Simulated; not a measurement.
# BFGaHO: a short trajectory

Aim: follow BFGaHO for 20 steps at constant energy (300 K) and see how far bonds stretch and how energy moves between motion and potential.

The runs use an electronic-structure code, Gaussian basis; PBE/def2-SVP with D3(BJ) dispersion.

### 1 The geometry

The geometry comes from an earlier relaxation with PBE0-D4 in a triple-zeta def2 set; it is a stationary point.

SMILES `F[B]1[O][GaH]1`, 5 atoms, charge 0, spin multiplicity 1.

Atoms are counted from 1 here; the program's logs count them from 0.

Bond lengths: F1–B2 1.311 Å, B2–O3 1.300 Å, B2–Ga4 2.003 Å, O3–Ga4 2.024 Å, Ga4–H5 1.559 Å. Angles: F1–B2–O3 137.0°, F1–B2–Ga4 150.9°, O3–B2–Ga4 72.1°, B2–O3–Ga4 70.3°, B2–Ga4–O3 37.7°, B2–Ga4–H5 152.3°, O3–Ga4–H5 114.7°.

### 2 Dynamics

in.yaml reads:

```yaml
crystal:
  periodic: [false, false, false]
  atoms:
    - {symbol: F, position_ang: [1.121075, -1.316404, 1.470275]}
    - {symbol: B, position_ang: [0.468402, -0.664602, 0.538210]}
    - {symbol: O, position_ang: [-0.042913, -0.930213, -0.627323]}
    - {symbol: Ga, position_ang: [-0.361332, 1.015520, -0.168286]}
    - {symbol: H, position_ang: [-1.135334, 1.822098, -1.254275]}
basis:
  gaussian: {orbitals: def2-SVP}
hamiltonian: {xc: {name: PBE}, dispersion: d3bj}
md: {timestep: 1 fs, n_steps: 20, ensemble: nve, temperature: 300, initial_velocities: maxwell_boltzmann, seed: 970}
```

Command:

```
$ dft run in.yaml --threads 2 --pin off --events-out ev --progress --plain --max-ram 4352MiB
```

What it wrote, shortened:

```text
Functional definition: PBE
  name "PBE"
  cite "Perdew, Burke & Ernzerhof, Phys. Rev. Lett. 77, 3865 (1996) doi:10.1103/PhysRevLett.77.3865"
  parent pbe
[...]
858 factors; their error is unknown
[...]
mean field -57811.94981929 eV, -2124.5499695121 hartree, gradient 4.6e-5 eV, S^2 0.000000; 0 other end points of the search recorded, 0 dependent functions left out
[...]
reference -57811.94985312 eV, -2124.5499707552 hartree; 27, 27 occupied and 52, 52 virtual orbitals, 858 factors
md step     0: t =     0.00 fs  T =   300.0 K  F+E_penalty+E_count = -57812.01373026 eV  E_kin = 0.116334 eV  conserved = -57811.89739626 eV  (26 SCF iters)
[...]
md step     5: t =     5.00 fs  T =   142.2 K  F+E_penalty+E_count = -57811.95214091 eV  E_kin = 0.055137 eV  conserved = -57811.89700387 eV  (26 SCF iters, 3 dispersion substeps)
[...]
md step    10: t =    10.00 fs  T =   145.9 K  F+E_penalty+E_count = -57811.95385958 eV  E_kin = 0.056572 eV  conserved = -57811.89728805 eV  (26 SCF iters, 3 dispersion substeps)
[...]
md step    15: t =    15.00 fs  T =   122.0 K  F+E_penalty+E_count = -57811.94458844 eV  E_kin = 0.047294 eV  conserved = -57811.89729445 eV  (26 SCF iters, 3 dispersion substeps)
[...]
md step    19: t =    19.00 fs  T =    50.0 K  F+E_penalty+E_count = -57811.91637780 eV  E_kin = 0.019374 eV  conserved = -57811.89700348 eV  (28 SCF iters, 3 dispersion substeps)
[...]
md step    20: t =    20.00 fs  T =    53.7 K  F+E_penalty+E_count = -57811.91786979 eV  E_kin = 0.020822 eV  conserved = -57811.89704746 eV  (28 SCF iters, 3 dispersion substeps)
Total energy: -57811.91790388 eV, -2124.5487966422 hartree
Atom 0 at     1.141692    -1.324733     1.479898 Å, force    -0.616497     0.685808    -0.709463 eV/Å
Atom 1 at     0.447119    -0.614130     0.554842 Å, force     0.341829    -1.635039    -0.050732 eV/Å
Atom 2 at    -0.050524    -0.950369    -0.650144 Å, force     0.389079     0.518570     0.924853 eV/Å
Atom 3 at    -0.365429     1.011311    -0.168964 Å, force     0.111630     0.465681     0.019850 eV/Å
Atom 4 at    -0.891520     2.048831    -1.204871 Å, force    -0.226041    -0.035020    -0.184507 eV/Å
Dipole moment:    -0.194854     0.541914    -0.014606 e Å
```

Run time: 23 s. Hardware: 2 threads of Arm Neoverse V1, shared host.

### 3 The trajectory

Step by step, with energies from the first frame:

| time (fs) | T (K) | potential (meV) | conserved (meV) | Ga4–H5 (Å) |
| --- | --- | --- | --- | --- |
| 0.0 | 300 | 0.0 | 0.00 | 1.559 |
| 1.0 | 274 | 10.0 | 0.03 | 1.564 |
| 2.0 | 243 | 22.3 | 0.08 | 1.571 |
| 3.0 | 207 | 36.1 | 0.17 | 1.581 |
| 4.0 | 172 | 49.8 | 0.28 | 1.591 |
| 5.0 | 142 | 61.6 | 0.39 | 1.600 |
| 6.0 | 121 | 69.8 | 0.46 | 1.607 |
| 7.0 | 113 | 73.2 | 0.46 | 1.611 |
| 8.0 | 116 | 71.8 | 0.39 | 1.611 |
| 9.0 | 129 | 66.7 | 0.27 | 1.608 |
| 10.0 | 146 | 59.9 | 0.11 | 1.601 |
| 11.0 | 161 | 53.9 | -0.04 | 1.592 |
| 12.0 | 168 | 51.1 | -0.13 | 1.580 |
| 13.0 | 163 | 52.9 | -0.14 | 1.568 |
| 14.0 | 147 | 59.3 | -0.05 | 1.557 |
| 15.0 | 122 | 69.1 | 0.10 | 1.547 |
| 16.0 | 94 | 80.0 | 0.26 | 1.541 |
| 17.0 | 71 | 89.3 | 0.38 | 1.539 |
| 18.0 | 55 | 95.3 | 0.42 | 1.542 |
| 19.0 | 50 | 97.4 | 0.39 | 1.548 |
| 20.0 | 54 | 95.9 | 0.35 | 1.558 |

Positions (Å) and forces (eV/Å) at 20.0 fs:

```xyz
5

F     1.142   -1.325    1.480   -0.616    0.686   -0.709
B     0.447   -0.614    0.555    0.342   -1.635   -0.051
O    -0.051   -0.950   -0.650    0.389    0.519    0.925
Ga   -0.365    1.011   -0.169    0.112    0.466    0.020
H    -0.892    2.049   -1.205   -0.226   -0.035   -0.185
```

### 4 Summary of results

| quantity | value |
| --- | --- |
| length | 20 steps of 1.0 fs |
| temperature, first and last frame | 300, 54 K |
| temperature, second half | mean 112 K, from 50 to 168 K |
| swing of the potential | 97 meV |
| largest change of the conserved energy | 0.46 meV |
| range of Ga4–H5 | 1.539 to 1.611 Å |

In words: The temperature starts at 300 K and ranges from 50 to 300 K; in so small a system it swings widely. The conserved energy moves by 0.46 meV, 0.5 % of the potential's swing, so the step is short enough for this stretch. Ga4–H5 swings as far as any bond, by 0.07 Å; no bond breaks. A run of 20 fs gives no averages.
